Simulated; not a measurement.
# PdRh: one candidate of a structure search, part 2 of 2

The task: take a trial cell of PdRh to zero force and stress.

DFT PBE, scalar-relativistic, plane waves, PAW.

## Step 5: Full relaxation

The end of the coarse run is made exact in the group found at a tolerance of 0.06 Å and reduced to its primitive cell.

input.yaml reads:

```yaml
crystal:
  lattice:
    - [0.0, 2.5730938563, 2.5730938563]
    - [2.5730938563, 0.0, 2.5730938563]
    - [2.5730938563, 2.5730938563, 0.0]
  atoms:
    - { symbol: Pd, position: [0.5, 0.5, 0.5] }
    - { symbol: Rh, position: [0.0, 0.0, 0.0] }
basis:
  ecutwfc: 420
kpoints:
  mp_grid: { grid: [18, 18, 18] }
hamiltonian:
  xc: pbe
scf:
  occupations: { method: gaussian, width: 0.1 }
output:
  forces: true
  stress: true
  eigenvalues: true
  write_density: true
  write_potential: true
  elf: true
  volumetric_format: npy
relax:
  adjacent_minimum: "off"
  f_tol: 0.01
  max_steps: 80
  cell: { stress_tol: 0.05 }
```

Launch:

```console
$ dft run input.yaml --threads 1 --pin off --max-ram 2560MiB --backend cpu --events-out ev --progress --plain --runs-dir out
```

The program printed:

```text
Warning: RAYON_NUM_THREADS=1 ignored (pool sized by the plan → 1); use --threads N
Engine: dft, x86_64-unknown-linux-gnu
Pseudopotentials: kind: paw
Pseudopotential: Pd, paw, valence charge 18, recommended cutoff 420 eV (normal), Pd.paw
Pseudopotential: Rh, paw, valence charge 17, recommended cutoff 420 eV (normal), Rh.paw
Functional definition: PBE
  parameter kappa = 0.804
  parameter beta = 0.06672455060314922
  exchange = pbe_x(kappa = kappa, mu = beta*pi^2/3)
  correlation = pbe_c(beta = beta)
Crystal: 2 atoms, lattice volume = 34.072 Å³
Basis set: ecut = 420 eV, 645 PW (Γ), exchange–correlation on 50×50×50 points (8 copies of the dense FFT grid, shifted against one another)
Bands: 22, of which v1, the nominal top of the filled ones, is band 18 counted from 1 (17 counted from 0)
Symmetry: 48 space group operations
Space group: Fm-3m (ITA 225), of the structure as read, at distance tolerance 3.2e-5 Å
k-points: 195 of 5832
Non-local potential: Pd, projectors of the file, l = 0: 2, l = 1: 2, l = 2: 2, l = 3: 1
Non-local potential: Rh, projectors of the file, l = 0: 3, l = 1: 2, l = 2: 2, l = 3: 1
PAW form: soft (Blöchl's): semilocal exchange-correlation on the pseudo side does not see the compensation charge
PAW one-centre angular grid: Pd, 590 points (default); XC on 64 Gauss nodes
PAW one-centre angular grid: Rh, 590 points (default); XC on 64 Gauss nodes
Initial density: superposition of atomic densities (neutral atoms: chi_scale 0, normalization atom), corrected by the library's trained network
Initial wavefunctions: pseudopotential atomic-orbital guess
Functional: x = pbe(κ = 0.804, μ = 0.2195149727645171), c = pbe(β = 0.06672455060314922)
SCF iter   1: F=—  HF=-13374.161765 eV  |F-HF|=—  |Δ(HF+E_count)|=         —  Δρ=1.09e-2  dr2=3.52e-2  ethr=1.77e-3  ⟨swp⟩=5.2  Hψ=19450  notcnv=0
preconditioner: auto → Kerker (q_TF=auto, 2.741 Å⁻¹)  [metal: Δε(μ)=0.008 eV  Ē_g=7.717 eV  σ=0.100 eV  W_gap=0.05  n_scr=14 (ndim 8)  ℏωp=27.7 eV  f_vac=0.000  D(μ)=3.84/eV (n_scr^D=58)]
SCF iter   2: F=—  HF=-13374.159224 eV  |F-HF|=—  |Δ(HF+E_count)|=   2.54e-3  Δρ=5.34e-3  dr2=8.16e-3  ethr=1.01e-4  ⟨swp⟩=1.0  Hψ=5850  notcnv=0
SCF iter   3: F=—  HF=-13374.158480 eV  |F-HF|=—  |Δ(HF+E_count)|=   7.44e-4  Δρ=5.98e-4  dr2=1.32e-4  ethr=2.33e-5  ⟨swp⟩=1.0  Hψ=4266  notcnv=0
SCF iter   4: F=—  HF=-13374.158486 eV  |F-HF|=—  |Δ(HF+E_count)|=   5.39e-6  Δρ=1.50e-4  dr2=4.05e-6  ethr=3.78e-7  ⟨swp⟩=1.8  Hψ=5080  notcnv=0
SCF iter   5: F=—  HF=-13374.158490 eV  |F-HF|=—  |Δ(HF+E_count)|=   4.18e-6  Δρ=4.02e-5  dr2=6.87e-7  ethr=1.16e-8  ⟨swp⟩=2.3  Hψ=7293  notcnv=0
SCF iter   6: F=-13374.158490 eV  HF=-13374.158490 eV  |F-HF|=8.50e-9  |Δ(HF+E_count)|=   7.45e-8  Δρ=1.03e-5  dr2=2.88e-8  ethr=2.86e-10  ⟨swp⟩=6.2  Hψ=25522  notcnv=0
the search or the solves at the SCF's close seem to have found levels that the self-consistency loop had missed (the run counts 1). By its estimate they hold under 1e-12 electrons; where the run keeps them, the occupations were computed again with them
SCF 1 converged in 6 iterations: F = -13374.158490 eV  dr2 = 2.88e-8
relax step   1: F+E_penalty+E_count = -13374.15848994 eV  Δ(F+E_penalty+E_count) = +0.000e0 eV  max|allowed force component| = 1.772e-28 eV/Å  Δτ_max = 0.0000 Å  P = +0.181 GPa  Ω = 34.072 Å³  (6 SCF iters, dr2 threshold 1.00e-7 eV, accepted)
Crystal: 2 atoms, lattice volume = 34.132 Å³
Initial density: handed on by an earlier stage of this run
Initial wavefunctions: those handed on with the density
iter 1 solved again at ethr=8.18e-8 eV; its pass at ethr=3.10e-3 eV (dr2=2.86e-5 eV) is discarded
SCF iter   1: F=—  HF=-13374.158483 eV  |F-HF|=—  |Δ(HF+E_count)|=         —  Δρ=2.48e-4  dr2=3.42e-5  ethr=8.18e-8  ⟨swp⟩=2.3  Hψ=20793  notcnv=0
preconditioner: auto → Kerker (q_TF=auto, 2.740 Å⁻¹)  [metal: Δε(μ)=0.008 eV  Ē_g=7.701 eV  σ=0.100 eV  W_gap=0.04  n_scr=14 (ndim 8)  ℏωp=27.7 eV  f_vac=0.000  D(μ)=3.89/eV (n_scr^D=58)]
SCF iter   2: F=—  HF=-13374.158481 eV  |F-HF|=—  |Δ(HF+E_count)|=   2.37e-6  Δρ=1.24e-4  dr2=8.74e-6  ethr=8.18e-8  ⟨swp⟩=1.0  Hψ=4290  notcnv=0
SCF iter   3: F=—  HF=-13374.158480 eV  |F-HF|=—  |Δ(HF+E_count)|=   1.36e-6  Δρ=2.42e-5  dr2=3.04e-7  ethr=2.50e-8  ⟨swp⟩=1.0  Hψ=4290  notcnv=0
iter 4 did not close the SCF: its close was put off for the readings that it lacked (scf_convergence_deferred on its scf_iter line)
SCF iter   4: F=-13374.158480 eV  HF=-13374.158480 eV  |F-HF|=8.33e-10  |Δ(HF+E_count)|=   4.40e-8  Δρ=6.63e-6  dr2=1.19e-8  ethr=8.68e-10  ⟨swp⟩=2.1  Hψ=5593  notcnv=0
iter 5 did not close the SCF: its close was put off for the readings that it lacked (scf_convergence_deferred on its scf_iter line)
SCF iter   5: F=-13374.158480 eV  HF=-13374.158480 eV  |F-HF|=1.91e-10  |Δ(HF+E_count)|=   2.61e-9  Δρ=1.55e-6  dr2=8.08e-10  ethr=3.41e-11  ⟨swp⟩=2.0  Hψ=7629  notcnv=0
SCF iter   6: F=-13374.158480 eV  HF=-13374.158480 eV  |F-HF|=1.82e-11  |Δ(HF+E_count)|=  3.18e-10  Δρ=3.51e-7  dr2=4.13e-11  ethr=2.31e-12  ⟨swp⟩=4.2  Hψ=19161  notcnv=0
SCF 2 converged in 6 iterations: F = -13374.158480 eV  dr2 = 4.13e-11
relax step   2: F+E_penalty+E_count = -13374.15847959 eV  Δ(F+E_penalty+E_count) = +1.035e-5 eV  max|allowed force component| = 1.657e-29 eV/Å  Δτ_max = 0.0000 Å  P = -0.082 GPa  Ω = 34.132 Å³  energy of the carried Pulay correction = -2.868e-5 eV  (6 SCF iters, dr2 threshold 8.16e-8 eV, accepted)
Crystal: 2 atoms, lattice volume = 34.113 Å³
iter 1 solved again at ethr=8.10e-9 eV; its pass at ethr=3.10e-3 eV (dr2=2.84e-6 eV) is discarded
SCF iter   1: F=—  HF=-13374.158493 eV  |F-HF|=—  |Δ(HF+E_count)|=         —  Δρ=7.77e-5  dr2=3.38e-6  ethr=8.10e-9  ⟨swp⟩=2.3  Hψ=20829  notcnv=0
preconditioner: auto → Kerker (q_TF=auto, 2.740 Å⁻¹)  [metal: Δε(μ)=0.009 eV  Ē_g=7.704 eV  σ=0.100 eV  W_gap=0.05  n_scr=14 (ndim 8)  ℏωp=27.7 eV  f_vac=0.000  D(μ)=3.89/eV (n_scr^D=58)]
SCF iter   2: F=—  HF=-13374.158493 eV  |F-HF|=—  |Δ(HF+E_count)|=   9.40e-7  Δρ=3.92e-5  dr2=8.71e-7  ethr=8.10e-9  ⟨swp⟩=1.0  Hψ=4290  notcnv=0
SCF iter   3: F=—  HF=-13374.158493 eV  |F-HF|=—  |Δ(HF+E_count)|=   1.37e-7  Δρ=7.75e-6  dr2=3.14e-8  ethr=2.49e-9  ⟨swp⟩=1.0  Hψ=4290  notcnv=0
iter 4 did not close the SCF: its close was put off for the readings that it lacked (scf_convergence_deferred on its scf_iter line)
SCF iter   4: F=-13374.158493 eV  HF=-13374.158493 eV  |F-HF|=7.82e-11  |Δ(HF+E_count)|=   4.37e-9  Δρ=2.24e-6  dr2=1.44e-9  ethr=8.96e-11  ⟨swp⟩=2.3  Hψ=5778  notcnv=0
iter 5 did not close the SCF: its close was put off for the readings that it lacked (scf_convergence_deferred on its scf_iter line)
SCF iter   5: F=-13374.158493 eV  HF=-13374.158493 eV  |F-HF|=2.55e-11  |Δ(HF+E_count)|=  3.11e-10  Δρ=5.30e-7  dr2=9.28e-11  ethr=4.11e-12  ⟨swp⟩=2.0  Hψ=7507  notcnv=0
SCF iter   6: F=-13374.158493 eV  HF=-13374.158493 eV  |F-HF|=1.82e-12  |Δ(HF+E_count)|=  3.82e-11  Δρ=1.17e-7  dr2=4.35e-12  ethr=1.00e-12  ⟨swp⟩=4.0  Hψ=18047  notcnv=0
SCF 3 converged in 6 iterations: F = -13374.158493 eV  dr2 = 4.35e-12
relax step   3: F+E_penalty+E_count = -13374.15849332 eV  Δ(F+E_penalty+E_count) = -1.373e-5 eV  max|allowed force component| = 1.795e-29 eV/Å  Δτ_max = 0.0000 Å  P = -0.000 GPa  Ω = 34.113 Å³  energy of the carried Pulay correction = -1.973e-5 eV  (6 SCF iters, accepted)
Initial wavefunctions: pseudopotential atomic-orbital guess (no wavefunctions were taken with the density)
iter 1 solved again at ethr=4.17e-8 eV; its pass at ethr=3.10e-3 eV (dr2=1.46e-5 eV) is discarded
SCF iter   1: F=—  HF=-13374.158312 eV  |F-HF|=—  |Δ(HF+E_count)|=         —  Δρ=3.34e-4  dr2=7.88e-7  ethr=4.17e-8  ⟨swp⟩=2.6  Hψ=28836  notcnv=0
preconditioner: auto → Kerker (q_TF=auto, 2.740 Å⁻¹)  [metal: Δε(μ)=0.008 eV  Ē_g=7.704 eV  σ=0.100 eV  W_gap=0.05  n_scr=14 (ndim 8)  ℏωp=27.7 eV  f_vac=0.000  D(μ)=3.89/eV (n_scr^D=58)]
SCF iter   2: F=—  HF=-13374.158465 eV  |F-HF|=—  |Δ(HF+E_count)|=   1.53e-4  Δρ=1.70e-4  dr2=2.03e-7  ethr=2.25e-9  ⟨swp⟩=1.2  Hψ=4340  notcnv=0
SCF iter   3: F=—  HF=-13374.158518 eV  |F-HF|=—  |Δ(HF+E_count)|=   5.24e-5  Δρ=1.51e-6  dr2=2.40e-10  ethr=5.79e-10  ⟨swp⟩=1.0  Hψ=4291  notcnv=0
iter 4 did not close the SCF: its close was put off for the readings that it lacked (scf_convergence_deferred on its scf_iter line)
SCF iter   4: F=-13374.158518 eV  HF=-13374.158518 eV  |F-HF|=3.64e-12  |Δ(HF+E_count)|=   1.74e-9  Δρ=2.31e-7  dr2=9.32e-12  ethr=1.00e-12  ⟨swp⟩=2.2  Hψ=7329  notcnv=0
iter 5 did not close the SCF: its close was put off for the readings that it lacked (scf_convergence_deferred on its scf_iter line)
SCF iter   5: F=-13374.158518 eV  HF=-13374.158518 eV  |F-HF|=3.64e-12  |Δ(HF+E_count)|=  7.28e-12  Δρ=7.05e-8  dr2=1.87e-12  ethr=1.00e-12  ⟨swp⟩=1.0  Hψ=4290  notcnv=0
iter 6 did not close the SCF: its close was put off for the readings that it lacked (scf_convergence_deferred on its scf_iter line)
SCF iter   6: F=-13374.158518 eV  HF=-13374.158518 eV  |F-HF|=3.64e-12  |Δ(HF+E_count)|=    0.00e0  Δρ=3.22e-8  dr2=4.88e-13  ethr=1.00e-12  ⟨swp⟩=1.0  Hψ=4290  notcnv=0
iter 7 did not close the SCF: its close was put off for the readings that it lacked (scf_convergence_deferred on its scf_iter line)
SCF iter   7: F=-13374.158518 eV  HF=-13374.158518 eV  |F-HF|=3.64e-12  |Δ(HF+E_count)|=  3.64e-12  Δρ=8.18e-9  dr2=2.67e-14  ethr=1.00e-12  ⟨swp⟩=1.0  Hψ=4290  notcnv=0
SCF iter   8: F=-13374.158518 eV  HF=-13374.158518 eV  |F-HF|=1.82e-12  |Δ(HF+E_count)|=    0.00e0  Δρ=1.85e-9  dr2=8.62e-16  ethr=1.00e-12  ⟨swp⟩=2.1  Hψ=12326  notcnv=0
SCF 4 converged in 8 iterations: F = -13374.158518 eV  dr2 = 8.62e-16
relax step   4: F+E_penalty+E_count = -13374.15851777 eV  Δ(F+E_penalty+E_count) = -2.445e-5 eV  max|allowed force component| = 2.064e-29 eV/Å  Δτ_max = 0.0000 Å  P = -0.001 GPa  Ω = 34.113 Å³  stress off target by 1.41e-3 GPa  SCF on the basis re-selected at this cell (its energy is not comparable with the rows above)  (8 SCF iters)
basis re-selected at this cell: Δ(F+E_penalty+E_count) = -2.445e-5 eV, ΔP = -0.001 GPa vs the last step (what re-selecting the basis moved, of the pressure what is left beyond the Pulay correction that the steps carried, after the strain that the cell walked since its last selection, with what the two solves' SCF thresholds leave and, on support functions, any second-order correction that the steps lacked; it is no measure of the basis error at this ecutwfc). This SCF's stress stands 1.41e-3 GPa from its target on what of the cell is left free (relax.cell.stress_tol is 5.00e-2 GPa) and its largest allowed force component is 2.06e-29 eV/Å (relax.f_tol is 1.00e-2 eV/Å): within both
SCF converged after 8 iterations
Free energy (F): -13374.158518 eV
Harris-Foulkes:  -13374.158518 eV  (|F-HF|=1.82e-12)
Internal energy: -13374.139078 eV  (E = F + TS)
E sigma→0 (E₀):  -13374.148798 eV
Entropy (-TS):   -0.019440 eV (-9.720 meV/atom)
Fermi energy:    16.754756 eV
--- Per-component energies (eV) ---
  E_band       = -362.402758
  E_kinetic    = 1087.006916
  E_local      = -3957.547818  (includes V_loc(G=0)·N_el)
  E_nonlocal   = 575.090830
  E_hartree    = 1512.013299
  E_xc         = -388.773563
  E_vxc        = -487.668400  (∫ρ·V_xc dr)
  E_paw        = -7338.741756  (= ΣΔE_a)
  E_vpaw       = -603.311964  (= ΣTr[D̂ρ^β])
  E_aug_tail   = 0.001080  (compensation charges beyond the density's cutoff)
  E_ewald      = -4863.188066
  E_smearing   = -0.019440  (= −TS)
  E_closure    = 0.000000  (closes the sum)
  Σ components = -13374.158518   (vs F -13374.158518, Δ=0.00e0)
--- Forces (eV/Å), atoms counted from 1 ---
  atom   1  Pd     0.00000000     0.00000000     0.00000000
  atom   2  Rh    -0.00000000     0.00000000    -0.00000000
  max |Σ_I F_I| component: 3.44e-29 eV/Å
--- Stress (GPa, compression-positive) ---
       -0.001410      -0.000000      -0.000000
       -0.000000      -0.001410      -0.000000
       -0.000000      -0.000000      -0.001410
  P = ⅓ Tr σ = -0.0014 GPa (-0.014 kbar)
--- Band table (eV; the first three rows and the last of 195) ---
  k-point 0: bands = ["-67.7668", "-61.0650", "-33.4944", "-33.4944", "-33.4944", "-28.9678", "-28.9678", "-28.9678", "10.3886", "11.8871", "11.8871", "12.5386", "12.5386", "12.5386", "17.0887", "17.0887", "17.0887", "18.5107", "18.5107", "27.3662", "28.2288", "28.2288"]
  k-point 1: bands = ["-67.7667", "-61.0650", "-33.4946", "-33.4943", "-33.4943", "-28.9689", "-28.9683", "-28.9683", "10.4528", "11.9185", "11.9185", "12.5436", "12.5705", "12.5705", "17.0520", "17.0617", "17.0617", "18.4226", "18.4226", "27.4005", "27.8542", "28.2983"]
  k-point 2: bands = ["-67.7666", "-61.0650", "-33.4951", "-33.4940", "-33.4940", "-28.9718", "-28.9697", "-28.9697", "10.6432", "12.0122", "12.0122", "12.5603", "12.6653", "12.6653", "16.9466", "16.9805", "16.9805", "18.1716", "18.1716", "26.6707", "27.7755", "28.4903"]
  k-point 194: bands = ["-67.7651", "-61.0644", "-33.5120", "-33.5098", "-33.4937", "-28.9882", "-28.9750", "-28.9740", "12.5457", "12.6298", "12.9303", "13.0410", "14.3872", "14.7761", "15.5291", "16.0580", "16.2462", "16.5106", "19.5280", "20.2984", "22.1537", "22.3793"]
--- Relaxed structure (3 steps of the walk, 3 accepted, 1 SCFs on fresh bases) ---
  F+E_penalty+E_count = -13374.15851777 eV   max|allowed force component| = 2.064e-29 eV/Å   (the final SCF, on the basis selected at the relaxed cell)
  cell:  # Å, volume = 34.1130 Å³
    - [2.5158399412421973e-33, 2.5741272474137546, 2.5741272474137546]
    - [2.5741272474137546, 9.171669659212062e-34, 2.5741272474137546]
    - [2.5741272474137546, 2.5741272474137546, 1.777010996472337e-33]
  atoms:
    - { symbol: Pd, position: [0.5, 0.5, 0.5] }
    - { symbol: Rh, position: [-2.1830900794234126e-35, 1.7152850624030776e-35, 1.4034150510545408e-35] }
```

Run time: 30 s. Hardware: 1 thread of Intel Xeon Platinum 8259CL at 2.50GHz (Skylake/Cascade Lake), shared host; peak memory 0.56 GiB.

The steps of the relaxation:

```
step  energy from step 1 (eV/cell)  largest force component (eV/Å)  pressure (GPa)  volume (Å³)
   1                        0.0000                          0.0000            0.18        34.07
   2                        0.0000                          0.0000           -0.08        34.13
   3                        0.0000                          0.0000            0.00        34.11
   4                        0.0000                          0.0000            0.00        34.11
```

Step 1 is the start. Step 4 repeats the geometry before it on a plane-wave basis chosen anew for that cell, so its energy need not be comparable with the rows above.

Lengths and angles in the start's conventional setting:

|  | before | after | change |
| --- | --- | --- | --- |
| a (Å) | 5.146 | 5.148 | 0.0 % |
| b (Å) | 5.146 | 5.148 | 0.0 % |
| c (Å) | 5.146 | 5.148 | 0.0 % |
| volume (Å³/atom) | 17.04 | 17.06 | +0.1 % |
| shortest distance (Å) | 2.573 | 2.574 | 0.0 % |
| space group (0.01 Å) | Fm-3m | Fm-3m | same |

Forces and stress were held to the start's 48 operations: a distortion of lower symmetry was not tested.

Axes a, b and c in the maps are those of this run's conventional cell (a, b, c = 5.148, 5.148, 5.148 Å).

Density in a lattice plane of the grid's cell (edges 5.15 and 5.15 Å, at 0.000 of the third edge), which holds Pd and Rh.

Ten even steps from ' ' (0.14 e/Å³) to '@' (15.16 e/Å³):
```
##**==::          ::++##%%##++::          ::==**
==--::..          ..::======::..          ..::--
....                  ......                  ..
                                                
                                                
                                                
....                  ......                  ..
====::..          ..::--==--::..          ..::==
%%##++::          ::==**##**==::          ::++##
@@%%**--          ::++%%@@%%++::          --**%%
%%##++::          ::==**##**==::          ::++##
====::..          ..::--==--::..          ..::==
....                  ......                  ..
                                                
                                                
                                                
....                  ......                  ..
==--::..          ..::======::..          ..::--
##**==::          ::++##%%##++::          ::==**
@@%%++::          --**%%@@%%**--          ::++%%
```
Columns run along the first of these edges and rows up along the second, over one cell in 24 and 20 even steps from the bottom left corner. Atoms in the plane (fractional): Pd at (0.00, 0.50), Pd at (0.50, 0.00), Rh at (0.00, 0.00), Rh at (0.50, 0.50).

ELF in the same plane.

Ten even steps from ' ' (0.17) to '@' (0.78):
```
@@@@%%**::    ..::++++==--==++++::..    ::**%%@@
%%%%##==..      ..==++++++++++==..      ..==##%%
====--..          ..--======--..          ..--==
....                  ......                  ..
                                                
....                  ......                  ..
====--..          ..--======--..          ..--==
++++++==..      ..==##%%%%%%##==..      ..==++++
--==++++::..    ::**%%@@@@@@%%**::    ..::++++==
..::==++--..  ..--**@@@@@@@@@@**--..  ..--++==::
--==++++::..    ::**%%@@@@@@%%**::    ..::++++==
++++++==..      ..==##%%%%%%##==..      ..==++++
====--..          ..--======--..          ..--==
....                  ......                  ..
                                                
....                  ......                  ..
====--..          ..--======--..          ..--==
%%%%##==..      ..==++++++++++==..      ..==##%%
@@@@%%**::    ..::++++==--==++++::..    ::**%%@@
@@@@@@**--..  ..--++==::..::==++--..  ..--**@@@@
```
Columns run along the first of these edges and rows up along the second, over one cell in 24 and 20 even steps from the bottom left corner. Atoms in the plane (fractional): Pd at (0.00, 0.50), Pd at (0.50, 0.00), Rh at (0.00, 0.00), Rh at (0.50, 0.50).

Both are smooth fields of the valence electrons: close to the nuclei they are not physical.

## Step 6: Changed: mp_grid.grid [12, 12, 12]

input.yaml: that of step 5 with these lines changed.

```diff
@@ -11,3 +11,3 @@
 kpoints:
-  mp_grid: { grid: [18, 18, 18] }
+  mp_grid: { grid: [12, 12, 12] }
 hamiltonian:
@@ -18,8 +18,4 @@
   forces: true
+  eigenvalues: true
   stress: true
-  eigenvalues: true
-  write_density: true
-  write_potential: true
-  elf: true
-  volumetric_format: npy
 relax:
```

Launch:

```console
$ dft run input.yaml --threads 1 --pin off --max-ram 2560MiB --backend cpu --events-out ev --progress --plain --runs-dir out
```

The program printed, shortened:

```text
Warning: RAYON_NUM_THREADS=1 ignored (pool sized by the plan → 1); use --threads N
[...]
[... 4 set-up lines as earlier in the session ...]
[...]
Crystal: 2 atoms, lattice volume = 34.072 Å³
Basis set: ecut = 420 eV, 645 PW (Γ), exchange–correlation on 50×50×50 points (8 copies of the dense FFT grid, shifted against one another)
Bands: 22, of which v1, the nominal top of the filled ones, is band 18 counted from 1 (17 counted from 0)
[... 2 set-up lines as earlier in the session ...]
k-points: 72 of 1728
[...]
SCF iter   1: F=—  HF=-13374.162287 eV  |F-HF|=—  |Δ(HF+E_count)|=         —  Δρ=1.09e-2  dr2=3.27e-2  ethr=1.77e-3  ⟨swp⟩=5.2  Hψ=7183  notcnv=0
[...]
--- Forces (eV/Å), atoms counted from 1 ---
  atom   1  Pd     0.00000000    -0.00000000     0.00000000
  atom   2  Rh    -0.00000000     0.00000000    -0.00000000
[...]
--- Stress (GPa, compression-positive) ---
       -0.001632       0.000000       0.000000
        0.000000      -0.001632       0.000000
        0.000000       0.000000      -0.001632
  P = ⅓ Tr σ = -0.0016 GPa (-0.016 kbar)
--- Band table (eV; the first three rows and the last of 72) ---
[... band rows left out ...]
[...]
--- Relaxed structure (3 steps of the walk, 3 accepted, 1 SCFs on fresh bases) ---
  F+E_penalty+E_count = -13374.15911747 eV   max|allowed force component| = 3.662e-29 eV/Å   (the final SCF, on the basis selected at the relaxed cell)
  cell:  # Å, volume = 34.1342 Å³
    - [-1.3247967285528534e-33, 2.5746589141475407, 2.5746589141475407]
    - [2.5746589141475407, -1.0318128366613572e-33, 2.5746589141475407]
    - [2.5746589141475407, 2.5746589141475407, -1.4967655346630795e-33]
  atoms:
    - { symbol: Pd, position: [0.5, 0.5, 0.5] }
    - { symbol: Rh, position: [-2.650895096441273e-35, 2.650895096441556e-35, 5.45772519856402e-35] }
```

Wall time 11 s (1 thread of Intel Xeon Platinum 8259CL at 2.50GHz (Skylake/Cascade Lake), shared host); peak memory 0.49 GiB.

| run | ending | energy change | pressure (GPa) | gap (eV) | force (eV/Å) | cycles | time |
| --- | --- | --- | --- | --- | --- | --- | --- |
| step 5 | converged | 0 | 0.0 | 0.00 | 0.00 | - | 30 s |
| variant | converged | -0.3 meV/atom | 0.0 | 0.00 | 0.00 | - | 11 s |

Changing the k-point mesh leaves the energy as it was (-0.3 meV/atom).

## Step 7: Outcome

What follows sums up all 2 parts. Changes of volume or cell count from the first structure of part 1.

| quantity | value |
| --- | --- |
| symmetry at the end (tolerance 0.05 Å) | space group Fm-3m (No. 225) |
| conventional cell | a = 5.148 Å, b = 5.148 Å, c = 5.148 Å, α = 90.00°, β = 90.00°, γ = 90.00° |
| volume | 17.06 Å³/atom |
| energy over the elements | +0.80 eV/atom |
| gap on the mesh | none (metal) |

In words: The space group Fm-3m (No. 225) is kept, and the volume per atom grows by 48.3 % from the first guess. With a positive formation energy it can't be a ground state. No finished test with a distortion of lower symmetry is shown, so the end may be a saddle point. Other magnetic orders were not searched.
